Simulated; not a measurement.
# Ti: from a guess to a relaxed structure, part 2 of 4

Where does this trial cell of Ti go when cell and atoms are let free?

DFT PBE, scalar-relativistic, plane waves, PAW. The steps go on from the part before.

### Step 3. Coarse relaxation

input.yaml

```yaml
crystal:
  lattice:
    - [0.0, 8.45116346, 8.45116346]
    - [8.45116346, 0.0, 8.45116346]
    - [8.45116346, 8.45116346, 0.0]
  atoms:
    - { symbol: Ti, position: [0.80625302, 0.06458233, 0.06458233] }
    - { symbol: Ti, position: [0.18541767, 0.18541767, 0.18541767] }
    - { symbol: Ti, position: [0.18541767, 0.18541767, 0.44374698] }
    - { symbol: Ti, position: [0.18541767, 0.44374698, 0.18541767] }
    - { symbol: Ti, position: [0.06458233, 0.80625302, 0.06458233] }
    - { symbol: Ti, position: [0.06458233, 0.06458233, 0.06458233] }
    - { symbol: Ti, position: [0.06458233, 0.06458233, 0.80625302] }
    - { symbol: Ti, position: [0.44374698, 0.18541767, 0.18541767] }
basis:
  ecutwfc: 420
kpoints:
  mp_grid: { grid: [2, 2, 2] }
hamiltonian:
  xc: pbe
scf:
  occupations: { method: gaussian, width: 0.1 }
  lower_state_search: "off"
output:
  forces: true
  stress: true
  eigenvalues: true
relax:
  adjacent_minimum: "off"
  f_tol: 0.04
  max_steps: 70
  cell: { stress_tol: 0.4 }
```

Command:

```console
$ dft run input.yaml --threads 1 --pin off --max-ram 2560MiB --backend cpu --events-out ev --progress --plain --runs-dir out
```

Log:

```text
Warning: RAYON_NUM_THREADS=1 ignored (pool sized by the plan → 1); use --threads N
Engine: dft, x86_64-unknown-linux-gnu
Pseudopotentials: kind: paw
Pseudopotential: Ti, paw, valence charge 12, recommended cutoff 420 eV (normal), Ti.paw
Functional definition: PBE
  parameter kappa = 0.804
  parameter beta = 0.06672455060314922
  exchange = pbe_x(kappa = kappa, mu = beta*pi^2/3)
  correlation = pbe_c(beta = beta)
Crystal: 8 atoms, lattice volume = 1207.201 Å³
Basis set: ecut = 420 eV, 23505 PW (Γ), exchange–correlation on 160×160×160 points (8 copies of the dense FFT grid, shifted against one another)
Bands: 58, of which v1, the nominal top of the filled ones, is band 48 counted from 1 (47 counted from 0)
Symmetry: 48 space group operations
Space group: Fd-3m (ITA 227), of the structure as read, at distance tolerance 1.1e-4 Å
k-points: 3 of 8
Non-local potential: Ti, projectors of the file, l = 0: 3, l = 1: 2, l = 2: 3, l = 3: 1
PAW form: soft (Blöchl's): semilocal exchange-correlation on the pseudo side does not see the compensation charge
PAW one-centre angular grid: Ti, 590 points (default); XC on 64 Gauss nodes
Initial density: superposition of atomic densities (neutral atoms: chi_scale 0, normalization atom), corrected by the library's trained network
Initial wavefunctions: pseudopotential atomic-orbital guess
Functional: x = pbe(κ = 0.804, μ = 0.2195149727645171), c = pbe(β = 0.06672455060314922)
SCF iter   1: F=—  HF=-19969.203874 eV  |F-HF|=—  |Δ(HF+E_count)|=         —  Δρ=3.36e-3  dr2=2.36e-1  ethr=1.77e-3  ⟨swp⟩=12.3  Hψ=967  notcnv=0
preconditioner: auto → LDOS  [metal: Δε(μ)=0.019 eV  Ē_g=0.943 eV  σ=0.100 eV  W_gap=0.11  n_scr=112 (ndim 8)  ℏωp=6.0 eV  f_vac=0.582  D(μ)=78.85/eV (n_scr^D=868)  β→1.0]
SCF iter   2: F=—  HF=-19969.222755 eV  |F-HF|=—  |Δ(HF+E_count)|=   1.89e-2  Δρ=1.82e-3  dr2=3.12e-2  ethr=2.46e-4  ⟨swp⟩=3.7  Hψ=335  notcnv=0
SCF iter   3: F=—  HF=-19969.236990 eV  |F-HF|=—  |Δ(HF+E_count)|=   1.42e-2  Δρ=1.83e-3  dr2=3.82e-2  ethr=3.25e-5  ⟨swp⟩=3.0  Hψ=343  notcnv=0
SCF iter   4: F=—  HF=-19969.229331 eV  |F-HF|=—  |Δ(HF+E_count)|=   7.66e-3  Δρ=4.66e-4  dr2=3.00e-3  ethr=3.25e-5  ⟨swp⟩=3.0  Hψ=356  notcnv=0
SCF iter   5: F=—  HF=-19969.229937 eV  |F-HF|=—  |Δ(HF+E_count)|=   6.06e-4  Δρ=1.48e-4  dr2=1.43e-4  ethr=3.13e-6  ⟨swp⟩=3.3  Hψ=321  notcnv=0
SCF iter   6: F=—  HF=-19969.230140 eV  |F-HF|=—  |Δ(HF+E_count)|=   2.04e-4  Δρ=5.63e-5  dr2=3.45e-5  ethr=1.49e-7  ⟨swp⟩=3.7  Hψ=447  notcnv=0
SCF iter   7: F=—  HF=-19969.230340 eV  |F-HF|=—  |Δ(HF+E_count)|=   2.00e-4  Δρ=2.90e-5  dr2=4.77e-6  ethr=3.60e-8  ⟨swp⟩=2.0  Hψ=267  notcnv=0
SCF iter   8: F=—  HF=-19969.230354 eV  |F-HF|=—  |Δ(HF+E_count)|=   1.40e-5  Δρ=8.84e-6  dr2=5.34e-7  ethr=4.97e-9  ⟨swp⟩=4.0  Hψ=318  notcnv=0
SCF iter   9: F=—  HF=-19969.230354 eV  |F-HF|=—  |Δ(HF+E_count)|=   3.99e-8  Δρ=3.22e-6  dr2=1.01e-7  ethr=1.04e-10  ⟨swp⟩=31.0  Hψ=1033  notcnv=0
SCF iter  10: F=-19969.230354 eV  HF=-19969.230354 eV  |F-HF|=9.53e-10  |Δ(HF+E_count)|=   9.39e-9  Δρ=1.07e-6  dr2=9.12e-9  ethr=1.04e-10  ⟨swp⟩=6.7  Hψ=618  notcnv=0
SCF 1 converged in 10 iterations: F = -19969.230354 eV  dr2 = 9.12e-9
relax step   1: F+E_penalty+E_count = -19969.23035377 eV  Δ(F+E_penalty+E_count) = +0.000e0 eV  max|allowed force component| = 1.379e0 eV/Å  Δτ_max = 0.0000 Å  P = -2.199 GPa  Ω = 1207.201 Å³  (10 SCF iters, dr2 threshold 1.00e-7 eV, accepted)
Crystal: 8 atoms, lattice volume = 1042.272 Å³
Basis set: ecut = 420 eV, 20275 PW (Γ), exchange–correlation on 160×160×160 points (8 copies of the dense FFT grid, shifted against one another)
Initial density: handed on by an earlier stage of this run
Initial wavefunctions: those handed on with the density
SCF iter   1: F=—  HF=-19975.967396 eV  |F-HF|=—  |Δ(HF+E_count)|=         —  Δρ=1.96e-2  dr2=1.15e1  ethr=3.10e-3  ⟨swp⟩=7.3  Hψ=724  notcnv=0
preconditioner: auto → LDOS  [metal: Δε(μ)=0.045 eV  Ē_g=1.394 eV  σ=0.100 eV  W_gap=0.24  n_scr=112 (ndim 8)  ℏωp=6.5 eV  f_vac=0.591  D(μ)=73.23/eV (n_scr^D=820)  β→1.0]
SCF iter   2: F=—  HF=-19972.697014 eV  |F-HF|=—  |Δ(HF+E_count)|=    3.27e0  Δρ=1.27e-2  dr2=1.13e0  ethr=3.10e-3  ⟨swp⟩=4.7  Hψ=418  notcnv=0  defer=3
SCF iter   3: F=—  HF=-19973.855610 eV  |F-HF|=—  |Δ(HF+E_count)|=    1.16e0  Δρ=3.97e-3  dr2=3.42e-1  ethr=1.17e-3  ⟨swp⟩=3.3  Hψ=333  notcnv=0  defer=3
SCF iter   4: F=—  HF=-19973.850668 eV  |F-HF|=—  |Δ(HF+E_count)|=   4.94e-3  Δρ=2.24e-3  dr2=4.75e-2  ethr=3.56e-4  ⟨swp⟩=2.3  Hψ=249  notcnv=0  defer=3
SCF iter   5: F=—  HF=-19973.881830 eV  |F-HF|=—  |Δ(HF+E_count)|=   3.12e-2  Δρ=8.40e-4  dr2=3.51e-3  ethr=4.95e-5  ⟨swp⟩=2.3  Hψ=278  notcnv=0  defer=3
SCF iter   6: F=—  HF=-19973.894384 eV  |F-HF|=—  |Δ(HF+E_count)|=   1.26e-2  Δρ=4.19e-4  dr2=1.08e-3  ethr=3.66e-6  ⟨swp⟩=2.0  Hψ=228  notcnv=0  defer=3
SCF iter   7: F=—  HF=-19973.896026 eV  |F-HF|=—  |Δ(HF+E_count)|=   1.64e-3  Δρ=2.09e-4  dr2=1.56e-4  ethr=1.12e-6  ⟨swp⟩=2.3  Hψ=312  notcnv=0  defer=3
SCF iter   8: F=—  HF=-19973.897032 eV  |F-HF|=—  |Δ(HF+E_count)|=   1.01e-3  Δρ=7.73e-5  dr2=3.56e-5  ethr=1.62e-7  ⟨swp⟩=2.0  Hψ=303  notcnv=0  defer=3
SCF iter   9: F=—  HF=-19973.897096 eV  |F-HF|=—  |Δ(HF+E_count)|=   6.36e-5  Δρ=2.97e-5  dr2=6.02e-6  ethr=3.71e-8  ⟨swp⟩=3.0  Hψ=338  notcnv=0  defer=3
SCF iter  10: F=-19973.897105 eV  HF=-19973.897102 eV  |F-HF|=2.77e-6  |Δ(HF+E_count)|=   6.32e-6  Δρ=1.19e-5  dr2=7.33e-7  ethr=8.33e-10  ⟨swp⟩=13.0  Hψ=959  notcnv=0
SCF 2 converged in 10 iterations: F = -19973.897105 eV  dr2 = 7.33e-7
relax step   2: F+E_penalty+E_count = -19973.89710516 eV  Δ(F+E_penalty+E_count) = -4.667e0 eV  max|allowed force component| = 7.380e-1 eV/Å  Δτ_max = 0.1679 Å  P = -1.285 GPa  Ω = 1042.272 Å³  energy of the carried Pulay correction = +1.420e-3 eV  (10 SCF iters, dr2 threshold 8.00e-7 eV, accepted)
Crystal: 8 atoms, lattice volume = 893.544 Å³
Basis set: ecut = 420 eV, 17477 PW (Γ), exchange–correlation on 160×160×160 points (8 copies of the dense FFT grid, shifted against one another)
SCF iter   1: F=—  HF=-19977.018637 eV  |F-HF|=—  |Δ(HF+E_count)|=         —  Δρ=3.42e-2  dr2=2.51e1  ethr=3.10e-3  ⟨swp⟩=7.0  Hψ=741  notcnv=0
preconditioner: auto → LDOS  [metal: Δε(μ)=0.087 eV  Ē_g=1.833 eV  σ=0.100 eV  W_gap=0.46  n_scr=112 (ndim 8)  ℏωp=7.0 eV  f_vac=0.582  D(μ)=45.83/eV (n_scr^D=410)  β→1.0]
SCF iter   2: F=—  HF=-19972.235559 eV  |F-HF|=—  |Δ(HF+E_count)|=    4.78e0  Δρ=2.64e-2  dr2=4.61e0  ethr=3.10e-3  ⟨swp⟩=4.7  Hψ=455  notcnv=0  defer=3
SCF iter   3: F=—  HF=-19972.758927 eV  |F-HF|=—  |Δ(HF+E_count)|=   5.23e-1  Δρ=7.39e-3  dr2=1.14e0  ethr=3.10e-3  ⟨swp⟩=3.0  Hψ=355  notcnv=0  defer=3
SCF iter   4: F=—  HF=-19972.685869 eV  |F-HF|=—  |Δ(HF+E_count)|=   7.31e-2  Δρ=2.51e-3  dr2=1.28e-1  ethr=1.19e-3  ⟨swp⟩=3.0  Hψ=216  notcnv=0  defer=3
SCF iter   5: F=—  HF=-19972.737854 eV  |F-HF|=—  |Δ(HF+E_count)|=   5.20e-2  Δρ=1.18e-3  dr2=8.39e-3  ethr=1.33e-4  ⟨swp⟩=2.0  Hψ=246  notcnv=0  defer=3
SCF iter   6: F=—  HF=-19972.749135 eV  |F-HF|=—  |Δ(HF+E_count)|=   1.13e-2  Δρ=7.36e-4  dr2=1.98e-3  ethr=8.74e-6  ⟨swp⟩=2.0  Hψ=264  notcnv=0  defer=3
SCF iter   7: F=—  HF=-19972.753214 eV  |F-HF|=—  |Δ(HF+E_count)|=   4.08e-3  Δρ=5.07e-4  dr2=1.03e-3  ethr=2.06e-6  ⟨swp⟩=3.0  Hψ=344  notcnv=0  defer=3
SCF iter   8: F=—  HF=-19972.757451 eV  |F-HF|=—  |Δ(HF+E_count)|=   4.24e-3  Δρ=2.29e-4  dr2=3.18e-4  ethr=1.07e-6  ⟨swp⟩=2.0  Hψ=231  notcnv=0  defer=3
SCF iter   9: F=—  HF=-19972.758080 eV  |F-HF|=—  |Δ(HF+E_count)|=   6.29e-4  Δρ=8.28e-5  dr2=2.62e-5  ethr=3.31e-7  ⟨swp⟩=2.0  Hψ=229  notcnv=0  defer=3
SCF iter  10: F=—  HF=-19972.758194 eV  |F-HF|=—  |Δ(HF+E_count)|=   1.15e-4  Δρ=2.98e-5  dr2=2.93e-6  ethr=2.73e-8  ⟨swp⟩=2.0  Hψ=231  notcnv=0  defer=3
SCF iter  11: F=—  HF=-19972.758207 eV  |F-HF|=—  |Δ(HF+E_count)|=   1.22e-5  Δρ=1.53e-5  dr2=1.11e-6  ethr=8.33e-10  ⟨swp⟩=13.3  Hψ=794  notcnv=0
SCF iter  12: F=-19972.758210 eV  HF=-19972.758210 eV  |F-HF|=3.81e-7  |Δ(HF+E_count)|=   2.92e-6  Δρ=7.53e-6  dr2=2.11e-7  ethr=8.33e-10  ⟨swp⟩=6.0  Hψ=642  notcnv=0
SCF 3 converged in 12 iterations: F = -19972.758210 eV  dr2 = 2.11e-7
relax step   3: F+E_penalty+E_count = -19972.75820991 eV  Δ(F+E_penalty+E_count) = +1.139e0 eV  max|allowed force component| = 2.138e0 eV/Å  Δτ_max = 0.1714 Å  P = +2.043 GPa  Ω = 893.544 Å³  energy of the carried Pulay correction = +2.893e-3 eV  (12 SCF iters, dr2 threshold 8.00e-7 eV, rejected (line search))
[... 18 lines left out ...]
relax step   4: F+E_penalty+E_count = -19974.53996210 eV  Δ(F+E_penalty+E_count) = -6.429e-1 eV  max|allowed force component| = 2.192e-1 eV/Å  Δτ_max = 0.0281 Å  P = -0.655 GPa  Ω = 967.831 Å³  energy of the carried Pulay correction = +2.132e-3 eV  (14 SCF iters, accepted)
[... 13 lines left out ...]
relax step   5: F+E_penalty+E_count = -19974.73931322 eV  Δ(F+E_penalty+E_count) = -1.994e-1 eV  max|allowed force component| = 1.230e-1 eV/Å  Δτ_max = 0.0080 Å  P = -0.188 GPa  Ω = 892.633 Å³  energy of the carried Pulay correction = +2.902e-3 eV  (9 SCF iters, dr2 threshold 8.00e-7 eV, accepted)
[... 14 lines left out ...]
relax step   6: F+E_penalty+E_count = -19974.88702091 eV  Δ(F+E_penalty+E_count) = -1.477e-1 eV  max|allowed force component| = 2.179e-1 eV/Å  Δτ_max = 0.0574 Å  P = +0.138 GPa  Ω = 788.534 Å³  energy of the carried Pulay correction = +4.065e-3 eV  (9 SCF iters, dr2 threshold 8.00e-7 eV, accepted)
[... 14 lines left out ...]
relax step   7: F+E_penalty+E_count = -19974.93192925 eV  Δ(F+E_penalty+E_count) = -4.491e-2 eV  max|allowed force component| = 9.576e-2 eV/Å  Δτ_max = 0.0504 Å  P = +0.162 GPa  Ω = 734.479 Å³  energy of the carried Pulay correction = +4.717e-3 eV  (9 SCF iters, dr2 threshold 8.00e-7 eV, accepted)
[... 12 lines left out ...]
relax step   8: F+E_penalty+E_count = -19974.93845676 eV  Δ(F+E_penalty+E_count) = -6.528e-3 eV  max|allowed force component| = 4.122e-3 eV/Å  Δτ_max = 0.0055 Å  P = -0.003 GPa  Ω = 741.998 Å³  energy of the carried Pulay correction = +4.624e-3 eV  (7 SCF iters, dr2 threshold 5.73e-7 eV, accepted)
Basis set: ecut = 420 eV, 14361 PW (Γ), exchange–correlation on 144×144×144 points (8 copies of the dense FFT grid, shifted against one another)
Initial wavefunctions: pseudopotential atomic-orbital guess (no wavefunctions were taken with the density)
iter 1 solved again at ethr=2.62e-5 eV; its pass at ethr=3.10e-3 eV (dr2=2.51e-2 eV) is discarded
SCF iter   1: F=—  HF=-19974.928609 eV  |F-HF|=—  |Δ(HF+E_count)|=         —  Δρ=2.05e-4  dr2=3.70e-5  ethr=2.62e-5  ⟨swp⟩=3.3  Hψ=1068  notcnv=0
eigensolver tolerance schedule: the retry pair's looser diagonalisation over-reported the residual by 679.03 of it (diagonalisation noise at an unbounded share of the residual, at the tolerance the schedule requests for it); recorded, not acted on — ethr = c·dr2/N_el stays at c = 1.0e-1
preconditioner: auto → LDOS  [metal: Δε(μ)=0.020 eV  Ē_g=1.261 eV  σ=0.100 eV  W_gap=0.11  n_scr=88 (ndim 8)  ℏωp=7.7 eV  f_vac=0.547  D(μ)=60.69/eV (n_scr^D=724)  β→1.0]
SCF iter   2: F=—  HF=-19974.928782 eV  |F-HF|=—  |Δ(HF+E_count)|=   1.74e-4  Δρ=7.96e-5  dr2=4.51e-5  ethr=3.85e-8  ⟨swp⟩=4.0  Hψ=399  notcnv=0
SCF iter   3: F=—  HF=-19974.928757 eV  |F-HF|=—  |Δ(HF+E_count)|=   2.52e-5  Δρ=2.41e-5  dr2=2.38e-6  ethr=3.85e-8  ⟨swp⟩=2.0  Hψ=303  notcnv=0
SCF iter   4: F=—  HF=-19974.928652 eV  |F-HF|=—  |Δ(HF+E_count)|=   1.06e-4  Δρ=1.03e-5  dr2=9.44e-7  ethr=2.48e-9  ⟨swp⟩=2.3  Hψ=328  notcnv=0
SCF iter   5: F=—  HF=-19974.928652 eV  |F-HF|=—  |Δ(HF+E_count)|=   3.46e-7  Δρ=7.48e-6  dr2=5.34e-7  ethr=9.83e-10  ⟨swp⟩=2.3  Hψ=221  notcnv=0
SCF iter   6: F=—  HF=-19974.928652 eV  |F-HF|=—  |Δ(HF+E_count)|=   6.50e-8  Δρ=2.12e-6  dr2=3.56e-8  ethr=5.56e-10  ⟨swp⟩=2.0  Hψ=217  notcnv=0
SCF iter   7: F=-19974.928652 eV  HF=-19974.928652 eV  |F-HF|=1.02e-8  |Δ(HF+E_count)|=   2.72e-8  Δρ=7.73e-7  dr2=2.14e-9  ethr=5.33e-12  ⟨swp⟩=5.7  Hψ=739  notcnv=0
SCF 9 converged in 7 iterations: F = -19974.928652 eV  dr2 = 2.14e-9
relax step   9: F+E_penalty+E_count = -19974.92865198 eV  Δ(F+E_penalty+E_count) = +9.805e-3 eV  max|allowed force component| = 2.600e-3 eV/Å  Δτ_max = 0.0000 Å  P = -0.002 GPa  Ω = 741.998 Å³  stress off target by 1.59e-3 GPa  SCF on the basis re-selected at this cell (its energy is not comparable with the rows above)  (7 SCF iters)
basis re-selected at this cell: Δ(F+E_penalty+E_count) = +9.805e-3 eV, ΔP = +0.001 GPa vs the last step (what re-selecting the basis moved, of the pressure what is left beyond the Pulay correction that the steps carried, after the strain that the cell walked since its last selection, with what the two solves' SCF thresholds leave and, on support functions, any second-order correction that the steps lacked; it is no measure of the basis error at this ecutwfc). The dense FFT grid was sized anew with the basis: this SCF ran on 72×72×72 points, the steps before it on 80×80×80, so part of this shift can come from that change (see relax.cell in the input reference). This SCF's stress stands 1.59e-3 GPa from its target on what of the cell is left free (relax.cell.stress_tol is 4.00e-1 GPa) and its largest allowed force component is 2.60e-3 eV/Å (relax.f_tol is 4.00e-2 eV/Å): within both
SCF converged after 7 iterations
Free energy (F): -19974.928652 eV
Harris-Foulkes:  -19974.928652 eV  (|F-HF|=1.02e-8)
Internal energy: -19974.625176 eV  (E = F + TS)
E sigma→0 (E₀):  -19974.776914 eV
Entropy (-TS):   -0.303476 eV (-37.934 meV/atom)
Fermi energy:    -0.199922 eV
--- Per-component energies (eV) ---
  E_band       = -2538.216472
  E_kinetic    = 2180.015174
  E_local      = -21244.686789  (includes V_loc(G=0)·N_el)
  E_nonlocal   = 93.656559
  E_hartree    = 9385.720465
  E_xc         = -760.586158
  E_vxc        = -949.282003  (∫ρ·V_xc dr)
  E_paw        = -8394.450256  (= ΣΔE_a)
  E_vpaw       = -1389.363172  (= ΣTr[D̂ρ^β])
  E_aug_tail   = 0.001025  (compensation charges beyond the density's cutoff)
  E_ewald      = -1234.295197
  E_smearing   = -0.303476  (= −TS)
  E_closure    = -0.000000  (closes the sum)
  Σ components = -19974.928652   (vs F -19974.928652, Δ=0.00e0)
--- Forces (eV/Å), atoms counted from 1 ---
  atom   1  Ti    -0.00260016     0.00260016     0.00260016
  atom   2  Ti     0.00260016     0.00260016     0.00260016
  atom   3  Ti    -0.00260016    -0.00260016     0.00260016
  atom   4  Ti    -0.00260016     0.00260016    -0.00260016
  atom   5  Ti     0.00260016    -0.00260016     0.00260016
  atom   6  Ti    -0.00260016    -0.00260016    -0.00260016
  atom   7  Ti     0.00260016     0.00260016    -0.00260016
  atom   8  Ti     0.00260016    -0.00260016    -0.00260016
  max |Σ_I F_I| component: 1.08e-17 eV/Å
--- Stress (GPa, compression-positive) ---
       -0.001589       0.000000      -0.000000
        0.000000      -0.001589       0.000000
       -0.000000       0.000000      -0.001589
  P = ⅓ Tr σ = -0.0016 GPa (-0.016 kbar)
--- Band table (eV) ---
  k-point 0: bands = ["-57.0025", "-56.9945", "-56.8066", "-56.8066", "-56.8066", "-56.7983", "-56.7983", "-56.7983", "-33.7428", "-33.6592", "-33.4468", "-33.4468", "-33.4468", "-33.4408", "-33.4408", "-33.4408", "-33.3568", "-33.3568", "-33.3483", "-33.3483", "-33.0275", "-33.0275", "-33.0275", "-33.0186", "-33.0186", "-33.0186", "-32.7995", "-32.7995", "-32.7995", "-32.7223", "-32.7223", "-32.7223", "-3.4270", "-1.8660", "-1.6044", "-1.5507", "-1.5507", "-1.5507", "-1.1556", "-1.1014", "-1.1014", "-1.1014", "-0.5675", "-0.5675", "-0.5675", "-0.3029", "-0.3029", "-0.1520", "-0.1520", "-0.0446", "-0.0446", "-0.0446", "0.2703", "0.2703", "0.2703", "0.4096", "0.4096", "0.4096"]
  k-point 1: bands = ["-57.0006", "-56.9966", "-56.8066", "-56.8066", "-56.8045", "-56.8003", "-56.7983", "-56.7983", "-33.7238", "-33.6823", "-33.4494", "-33.4494", "-33.4493", "-33.4381", "-33.4381", "-33.4359", "-33.3546", "-33.3546", "-33.3504", "-33.3504", "-33.0275", "-33.0241", "-33.0241", "-33.0219", "-33.0219", "-33.0186", "-32.8001", "-32.8001", "-32.7803", "-32.7396", "-32.7218", "-32.7218", "-3.2053", "-2.5925", "-1.5780", "-1.5780", "-1.5012", "-1.2849", "-1.2157", "-1.0348", "-1.0348", "-0.9357", "-0.5663", "-0.5663", "-0.3497", "-0.2646", "-0.2434", "-0.2434", "-0.1556", "-0.1556", "-0.1222", "-0.1222", "0.0651", "0.2145", "0.2145", "0.3553", "0.3553", "0.5628"]
  k-point 2: bands = ["-56.9986", "-56.9986", "-56.8066", "-56.8066", "-56.8024", "-56.8024", "-56.7983", "-56.7983", "-33.7037", "-33.7037", "-33.4520", "-33.4520", "-33.4424", "-33.4424", "-33.4354", "-33.4354", "-33.3526", "-33.3526", "-33.3524", "-33.3524", "-33.0253", "-33.0253", "-33.0230", "-33.0230", "-33.0208", "-33.0208", "-32.8007", "-32.8007", "-32.7596", "-32.7596", "-32.7213", "-32.7213", "-2.9403", "-2.9403", "-1.6061", "-1.6061", "-1.3961", "-1.3961", "-1.0712", "-1.0712", "-0.9586", "-0.9586", "-0.5779", "-0.5779", "-0.2824", "-0.2824", "-0.2012", "-0.2012", "-0.1814", "-0.1814", "-0.1575", "-0.1575", "0.1292", "0.1292", "0.1854", "0.1854", "0.5290", "0.5290"]
--- Relaxed structure (8 steps of the walk, 7 accepted, 1 SCFs on fresh bases) ---
  F+E_penalty+E_count = -19974.92865198 eV   max|allowed force component| = 2.600e-3 eV/Å   (the final SCF, on the basis selected at the relaxed cell)
  cell:  # Å, volume = 741.9978 Å³
    - [-4.665451169460129e-34, 7.1855091625680885, 7.1855091625680885]
    - [7.1855091625680885, 5.397910899188871e-34, 7.1855091625680885]
    - [7.1855091625680885, 7.1855091625680885, -1.1225741509973093e-33]
  atoms:
    - { symbol: Ti, position: [0.8139166125407683, 0.062027795819743936, 0.06202779581974388] }
    - { symbol: Ti, position: [0.1879722041802561, 0.18797220418025604, 0.18797220418025606] }
    - { symbol: Ti, position: [0.18797220418025606, 0.18797220418025606, 0.4360833874592319] }
    - { symbol: Ti, position: [0.18797220418025606, 0.4360833874592319, 0.187972204180256] }
    - { symbol: Ti, position: [0.062027795819743936, 0.8139166125407683, 0.06202779581974388] }
    - { symbol: Ti, position: [0.06202779581974393, 0.06202779581974393, 0.06202779581974393] }
    - { symbol: Ti, position: [0.06202779581974393, 0.06202779581974393, 0.8139166125407683] }
    - { symbol: Ti, position: [0.4360833874592319, 0.1879722041802561, 0.18797220418025612] }
```

Wall time 1.8 min (1 thread of Intel Xeon Platinum 8488C (Sapphire Rapids), shared host); peak memory 1.2 GiB.

The steps of the relaxation:

| step | E - E(step 1) (eV/cell) | largest force component (eV/Å) | pressure (GPa) | volume (Å³) |
| --- | --- | --- | --- | --- |
| 1 | 0.0000 | 1.3786 | -2.20 | 1207.20 |
| 2 | -4.6668 | 0.7380 | -1.28 | 1042.27 |
| 3 | -3.5279 | 2.1383 | 2.04 | 893.54 |
| 4 | -5.3096 | 0.2192 | -0.66 | 967.83 |
| 5 | -5.5090 | 0.1230 | -0.19 | 892.63 |
| 6 | -5.6567 | 0.2179 | 0.14 | 788.53 |
| 7 | -5.7016 | 0.0958 | 0.16 | 734.48 |
| 8 | -5.7081 | 0.0041 | 0.00 | 742.00 |
| 9 | -5.6983 | 0.0026 | 0.00 | 742.00 |

Step 1 is the start. Step 9 repeats the geometry before it on a plane-wave basis chosen anew for that cell, so its energy need not be comparable with the rows above. Step 3 was tried and not accepted.

Lengths and angles in the start's conventional setting:

|  | before | after | change |
| --- | --- | --- | --- |
| a (Å) | 16.902 | 14.371 | -15.0 % |
| b (Å) | 16.902 | 14.371 | -15.0 % |
| c (Å) | 16.902 | 14.371 | -15.0 % |
| volume (Å³/atom) | 150.90 | 92.75 | -38.5 % |
| shortest distance (Å) | 3.087 | 2.521 | -18.3 % |
| space group (0.01 Å) | Fd-3m | Fd-3m | same |

The run keeps the 48 symmetry operations of the start, so it could not have lowered the symmetry.

(Continued in part 3 of 4.)
